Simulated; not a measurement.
# MnSe: magnetic order and moments

Aim, for MnSe: test the held total moment.

Method: DFT PBE, scalar-relativistic, plane waves, PAW.

2 further runs of the same task are left out: 1 that didn't finish, 1 set aside as unsound or not needed.

## 1. The system as given

The structure is hexagonal, space group P6_3/mmc (No. 194). Conventional cell: a = 3.859 Å, b = 3.859 Å, c = 5.972 Å, α = 90.00°, β = 90.00°, γ = 120.00°. Mn (site symmetry -3m) has 6 Se at 2.68 Å and 2 Mn at 2.99 Å as nearest neighbours. Se (site symmetry -6m2) has 6 Mn at 2.68 Å as nearest neighbours.

As a file:

```cif
data_structure
_symmetry_space_group_name_H-M 'P6_3/mmc'
_symmetry_Int_Tables_number 194
_cell_length_a 3.8594
_cell_length_b 3.8594
_cell_length_c 5.9724
_cell_angle_alpha 90.000
_cell_angle_beta 90.000
_cell_angle_gamma 120.000
_cell_volume 77.04
loop_
_atom_site_label
_atom_site_type_symbol
_atom_site_symmetry_multiplicity
_atom_site_Wyckoff_symbol
_atom_site_fract_x
_atom_site_fract_y
_atom_site_fract_z
_atom_site_occupancy
Mn1 Mn 2 a 0.00000 0.00000 0.00000 1
Se1 Se 2 d 0.66667 0.33333 0.25000 1
```

Source of the structure: the Materials Project (structure only). It is taken as it stands there.

## 2. The base input

File input.yaml:

```yaml
crystal:
  lattice:
    - [3.8593697997, 0.0, 0.0]
    - [-1.9296848998, 3.3423122891, 0.0]
    - [0.0, 0.0, 5.972411]
  atoms:
    - { symbol: Mn, position: [0.0, 0.0, 0.0], spin: 4.34 }
    - { symbol: Mn, position: [0.0, 0.0, 0.5], spin: 4.34 }
    - { symbol: Se, position: [0.66666667, 0.33333333, 0.25] }
    - { symbol: Se, position: [0.33333333, 0.66666667, 0.75] }
basis:
  ecutwfc: 420
kpoints:
  mp_grid: { grid: [12, 12, 8] }
hamiltonian:
  xc: pbe
scf:
  occupations: { method: gaussian, width: 0.1 }
output:
  forces: true
  stress: true
  eigenvalues: true
  populations: true
  write_density: true
  write_potential: true
  elf: true
  volumetric_format: npy
magnetization:
  spin_polarized: true
```

Its results, from an earlier run: -4684.2821 eV/atom at zero smearing, pressure -0.53 GPa, largest force 0.000 eV/Å, no gap on the mesh, site moments Mn +3.97 (×2), Se +0.07 (×2) μB, in 11 SCF cycles and 45 s.

## 3. Held total moment set to 0 μB

File input.yaml:

```yaml
crystal:
  lattice:
    - [3.8593697997, 0.0, 0.0]
    - [-1.9296848998, 3.3423122891, 0.0]
    - [0.0, 0.0, 5.972411]
  atoms:
    - { symbol: Mn, position: [0.0, 0.0, 0.0] }
    - { symbol: Mn, position: [0.0, 0.0, 0.5] }
    - { symbol: Se, position: [0.6666666667, 0.3333333333, 0.25] }
    - { symbol: Se, position: [0.3333333333, 0.6666666667, 0.75] }
basis:
  ecutwfc: 420
kpoints:
  mp_grid: { grid: [12, 12, 8] }
hamiltonian:
  xc: pbe
scf:
  occupations: { method: gaussian, width: 0.1 }
  lower_state_search: "off"
output:
  forces: true
  stress: true
  eigenvalues: true
magnetization:
  spin_polarized: true
  initial_magnetization: 0.0
  spin_locking: { lock_magnetization: hard }
```

Started as:

```
$ dft run input.yaml --threads 1 --pin off --max-ram 2560MiB --backend cpu --events-out ev --progress --plain --runs-dir out
```

Output (excerpt; [...] marks lines left out):

```text
Warning: output.stress: scf.convergence.dr2_threshold = 1e-7 eV (the SCF's general default) is looser than the 4e-10 eV advised for a printed stress (1e-10 eV for each atom of the cell: 4). What an SCF threshold leaves in a stress goes as its square root, and in the free energy as the [...]
Warning: RAYON_NUM_THREADS=1 ignored (pool sized by the plan → 1); use --threads N
[...]
Pseudopotentials: kind: paw
Pseudopotential: Mn, paw, valence charge 15, recommended cutoff 420 eV (normal), Mn.paw
Pseudopotential: Se, paw, valence charge 16, recommended cutoff 420 eV (normal), Se.paw
Functional definition: PBE
[...]
Crystal: 4 atoms, lattice volume = 77.039 Å³
Basis set: ecut = 420 eV, 1495 PW (Γ), exchange–correlation on 54×54×80 points (8 copies of the dense FFT grid, shifted against one another)
Bands: 38, of which v1, the nominal top of the filled ones, is band 31 counted from 1 (30 counted from 0)
Symmetry: 24 space group operations
Space group: P63/mmc (ITA 194), of the structure as read, at distance tolerance 4.3e-5 Å
k-points: 95 of 1152
[...]
SCF iter   1: F=—  HF=-18752.874783 eV  |F-HF|=—  |Δ(HF+E_count)|=         —  Δρ=2.42e-1 (↑2.42e-1 ↓2.42e-1)  dr2=2.15e2  dr2_m=0.00e0  M=0.000 μB ∫|m|=0.000 μB  β_m=0.30  ethr=3.10e-3  ⟨swp⟩=4.7  Hψ=11391  notcnv=0
[...]
spin=Collinear: Kerker preconditioning applied to the charge; magnetization (m = ρ↑ − ρ↓) channel mixes plain (no charge-response kernel on spin).
[...]
SCF iter  14: F=-18734.141121 eV  HF=-18734.141121 eV  |F-HF|=1.75e-9  |Δ(HF+E_count)|=   1.51e-9  Δρ=1.42e-6 (↑1.42e-6 ↓1.42e-6)  dr2=3.05e-9  dr2_m=0.00e0  M=0.000 μB ∫|m|=0.000 μB  ethr=4.79e-11  ⟨swp⟩=2.0  Hψ=10474  notcnv=0
[...]
SCF converged after 14 iterations
Stability checked in part: among states of this total moment the steps that led to this state did not find it unstable. No probe was made; neither looks for a lower state of another moment (fixed_total_moment; see scf.lower_state_search)
an eigenvalue changed by more than its tolerance at an iteration that met the thresholds in force, so the SCF went on 1 time: the last check found none over its tolerance
Magnetization: 0.0000 μB (31.0000 up, 31.0000 down)
Absolute magnetization: 0.0000 μB (∫|ρ↑−ρ↓|)
Spin contamination: 0.0000 ħ² per cell (⟨S²⟩ above its minimum at these occupations)
Per-site moments (μB) at R_I (Å): [(0.0, 1.1064129390040538), (0.0, 1.1064129390040538), (0.0, 1.1064129390040538), (0.0, 1.1064129390040538)]
Free energy (F): -18734.141121 eV
[...]
E sigma→0 (E₀):  -18734.110108 eV
Entropy (-TS):   -0.062026 eV (-15.506 meV/atom)
Fermi energy:    11.126628 (↑ 11.126628, ↓ 11.126628) eV
[...]
--- Forces (eV/Å), atoms counted from 1 ---
  atom   1  Mn    -0.00000000     0.00000000     0.00000000
  atom   2  Mn    -0.00000000     0.00000000     0.00000000
  atom   3  Se    -0.00000000     0.00000000    -0.00000000
  atom   4  Se     0.00000000    -0.00000000     0.00000000
[...]
--- Stress (GPa, compression-positive) ---
      -18.519592       0.000000       0.000000
       -0.000000     -18.519592      -0.000000
        0.000000      -0.000000     -23.483525
  P = ⅓ Tr σ = -20.1742 GPa (-201.742 kbar)
--- Band table (eV; the first three rows and the last of 190) ---
[...]
```

It took 21 s on 1 thread of Arm Neoverse V2, shared host; peak memory 0.58 GiB.

This run gives -4683.5275 eV/atom at zero smearing, pressure -20.17 GPa and no gap on the mesh. The log warns that no starting moments were given.

## 4. Held total moment: 1.25 μB

Edit input.yaml of step 3 so:

```diff
@@ -25,3 +25,3 @@
   spin_polarized: true
-  initial_magnetization: 0.0
+  initial_magnetization: 1.25
   spin_locking: { lock_magnetization: hard }
```

Started as:

```
$ dft run input.yaml --threads 1 --pin off --max-ram 2560MiB --backend cpu --events-out ev --progress --plain --runs-dir out
```

Output (excerpt; [...] marks lines left out):

```text
[...]
SCF converged after 23 iterations
Stability checked in part: among states of this total moment the steps that led to this state did not find it unstable. No probe was made; neither looks for a lower state of another moment (fixed_total_moment; see scf.lower_state_search)
Magnetization: 1.2500 μB (31.6250 up, 30.3750 down)
Absolute magnetization: 2.5423 μB (∫|ρ↑−ρ↓|, with the PAW one-centre terms)
Spin contamination: 1.5546 ħ² per cell (⟨S²⟩ above its minimum at these occupations)
Per-site moments (μB) at R_I (Å): [(0.5910276137198014, 1.1064129390040538), (0.5910276137198015, 1.1064129390040538), (0.018222009912085245, 1.1064129390040538), (0.018222009912085176, 1.1064129390040538)]
Free energy (F): -18734.482142 eV
[...]
E sigma→0 (E₀):  -18734.464245 eV
Entropy (-TS):   -0.035794 eV (-8.948 meV/atom)
Fermi energy:    11.269557 (↑ 11.067670, ↓ 11.471444) eV
[...]
--- Forces (eV/Å), atoms counted from 1 ---
  atom   1  Mn    -0.00000000     0.00000000    -0.00000000
  atom   2  Mn    -0.00000000     0.00000000     0.00000000
  atom   3  Se    -0.00000000     0.00000000     0.00000000
  atom   4  Se     0.00000000    -0.00000000    -0.00000000
[...]
--- Stress (GPa, compression-positive) ---
      -13.826914      -0.000000      -0.000000
       -0.000000     -13.826914      -0.000000
       -0.000000      -0.000000     -18.914914
  P = ⅓ Tr σ = -15.5229 GPa (-155.229 kbar)
--- Band table (eV; the first three rows and the last of 190) ---
[...]
```

Run time: 62 s. Hardware: 1 thread of Arm Neoverse V2, shared host; peak memory 0.62 GiB.

This run gives -4683.6161 eV/atom at zero smearing, pressure -15.52 GPa and no gap on the mesh. Site moments in spheres: Mn +0.59 (×2) μB; cell moment 1.25 μB.

## 5. Held total moment: 2.5 μB

Edit input.yaml of step 4 so:

```diff
@@ -25,3 +25,3 @@
   spin_polarized: true
-  initial_magnetization: 1.25
+  initial_magnetization: 2.5
   spin_locking: { lock_magnetization: hard }
```

Started as:

```
$ dft run input.yaml --threads 1 --pin off --max-ram 2560MiB --backend cpu --events-out ev --progress --plain --runs-dir out
```

Output (excerpt; [...] marks lines left out):

```text
Warning: output.stress: scf.convergence.dr2_threshold = 1e-7 eV (the SCF's general default) is looser than the 4e-10 eV advised for a printed stress (1e-10 eV for each atom of the cell: 4). What an SCF threshold leaves in a stress goes as its square root, and in the free energy as the [...]
Warning: RAYON_NUM_THREADS=1 ignored (pool sized by the plan → 1); use --threads N
[...]
Pseudopotentials: kind: paw
Pseudopotential: Mn, paw, valence charge 15, recommended cutoff 420 eV (normal), Mn.paw
Pseudopotential: Se, paw, valence charge 16, recommended cutoff 420 eV (normal), Se.paw
Functional definition: PBE
[...]
Crystal: 4 atoms, lattice volume = 77.039 Å³
Basis set: ecut = 420 eV, 1495 PW (Γ), exchange–correlation on 54×54×80 points (8 copies of the dense FFT grid, shifted against one another)
Bands: 39, of which v1, the nominal top of the filled ones, is band 31 counted from 1 (30 counted from 0)
Symmetry: 24 space group operations
Space group: P63/mmc (ITA 194), of the structure as read, at distance tolerance 4.3e-5 Å
[...]
Magnetization: 2.5000 μB (32.2500 up, 29.7500 down)
Absolute magnetization: 3.1134 μB (∫|ρ↑−ρ↓|, with the PAW one-centre terms)
Spin contamination: 0.9114 ħ² per cell (⟨S²⟩ above its minimum at these occupations)
Per-site moments (μB) at R_I (Å): [(1.2518494253261379, 1.1064129390040538), (1.2518494253261379, 1.1064129390040538), (-0.031710826656187165, 1.1064129390040538), (-0.03171082665618738, 1.1064129390040538)]
Free energy (F): -18734.758056 eV
[...]
E sigma→0 (E₀):  -18734.739885 eV
Entropy (-TS):   -0.036342 eV (-9.086 meV/atom)
Fermi energy:    11.389074 (↑ 11.124839, ↓ 11.653309) eV
[...]
--- Forces (eV/Å), atoms counted from 1 ---
  atom   1  Mn    -0.00000000    -0.00000000     0.00000000
  atom   2  Mn    -0.00000000     0.00000000     0.00000000
  atom   3  Se    -0.00000000    -0.00000000     0.00000000
  atom   4  Se     0.00000000     0.00000000    -0.00000000
[...]
--- Stress (GPa, compression-positive) ---
      -15.249331      -0.000000      -0.000000
       -0.000000     -15.249331      -0.000000
       -0.000000      -0.000000     -16.979822
  P = ⅓ Tr σ = -15.8262 GPa (-158.262 kbar)
--- Band table (eV; the first three rows and the last of 190) ---
[...]
```

Run time: 57 s. Hardware: 1 thread of Arm Neoverse V2, shared host; peak memory 0.62 GiB.

Read-out: -4683.6850 eV/atom at zero smearing, pressure -15.83 GPa and no gap on the mesh. Site moments in spheres: Mn +1.25 (×2) μB; cell moment 2.50 μB.

## 6. Held total moment: 3.75 μB

Edit input.yaml of step 5 so:

```diff
@@ -25,3 +25,3 @@
   spin_polarized: true
-  initial_magnetization: 2.5
+  initial_magnetization: 3.75
   spin_locking: { lock_magnetization: hard }
```

Started as:

```
$ dft run input.yaml --threads 1 --pin off --max-ram 2560MiB --backend cpu --events-out ev --progress --plain --runs-dir out
```

Output (excerpt; [...] marks lines left out):

```text
Warning: output.stress: scf.convergence.dr2_threshold = 1e-7 eV (the SCF's general default) is looser than the 4e-10 eV advised for a printed stress (1e-10 eV for each atom of the cell: 4). What an SCF threshold leaves in a stress goes as its square root, and in the free energy as the [...]
Warning: RAYON_NUM_THREADS=1 ignored (pool sized by the plan → 1); use --threads N
[...]
Pseudopotentials: kind: paw
Pseudopotential: Mn, paw, valence charge 15, recommended cutoff 420 eV (normal), Mn.paw
Pseudopotential: Se, paw, valence charge 16, recommended cutoff 420 eV (normal), Se.paw
Functional definition: PBE
[...]
Crystal: 4 atoms, lattice volume = 77.039 Å³
Basis set: ecut = 420 eV, 1495 PW (Γ), exchange–correlation on 54×54×80 points (8 copies of the dense FFT grid, shifted against one another)
Bands: 40, of which v1, the nominal top of the filled ones, is band 31 counted from 1 (30 counted from 0)
Symmetry: 24 space group operations
Space group: P63/mmc (ITA 194), of the structure as read, at distance tolerance 4.3e-5 Å
[...]
Magnetization: 3.7500 μB (32.8750 up, 29.1250 down)
Absolute magnetization: 4.4331 μB (∫|ρ↑−ρ↓|, with the PAW one-centre terms)
Spin contamination: 0.1501 ħ² per cell (⟨S²⟩ above its minimum at these occupations)
Per-site moments (μB) at R_I (Å): [(1.9621760248475582, 1.1064129390040538), (1.9621760248475597, 1.1064129390040538), (-0.11212968918353552, 1.1064129390040538), (-0.11212968918353561, 1.1064129390040538)]
Free energy (F): -18735.204960 eV
[...]
E sigma→0 (E₀):  -18735.184685 eV
Entropy (-TS):   -0.040550 eV (-10.138 meV/atom)
Fermi energy:    11.414885 (↑ 10.969431, ↓ 11.860339) eV
[...]
--- Forces (eV/Å), atoms counted from 1 ---
  atom   1  Mn    -0.00000000    -0.00000000    -0.00000000
  atom   2  Mn    -0.00000000    -0.00000000     0.00000000
  atom   3  Se    -0.00000000    -0.00000000     0.00000000
  atom   4  Se    -0.00000000     0.00000000    -0.00000000
[...]
--- Stress (GPa, compression-positive) ---
      -16.334243      -0.000000       0.000000
       -0.000000     -16.334243      -0.000000
        0.000000      -0.000000     -16.737034
  P = ⅓ Tr σ = -16.4685 GPa (-164.685 kbar)
--- Band table (eV; the first three rows and the last of 190) ---
[...]
```

Run time: 41 s. Hardware: 1 thread of Arm Neoverse V2, shared host; peak memory 0.63 GiB.

Result: -4683.7962 eV/atom at zero smearing, pressure -16.47 GPa and no gap on the mesh. Site moments in spheres: Mn +1.96 (×2), Se -0.11 (×2) μB; cell moment 3.75 μB.

[end of part 1 of 2]
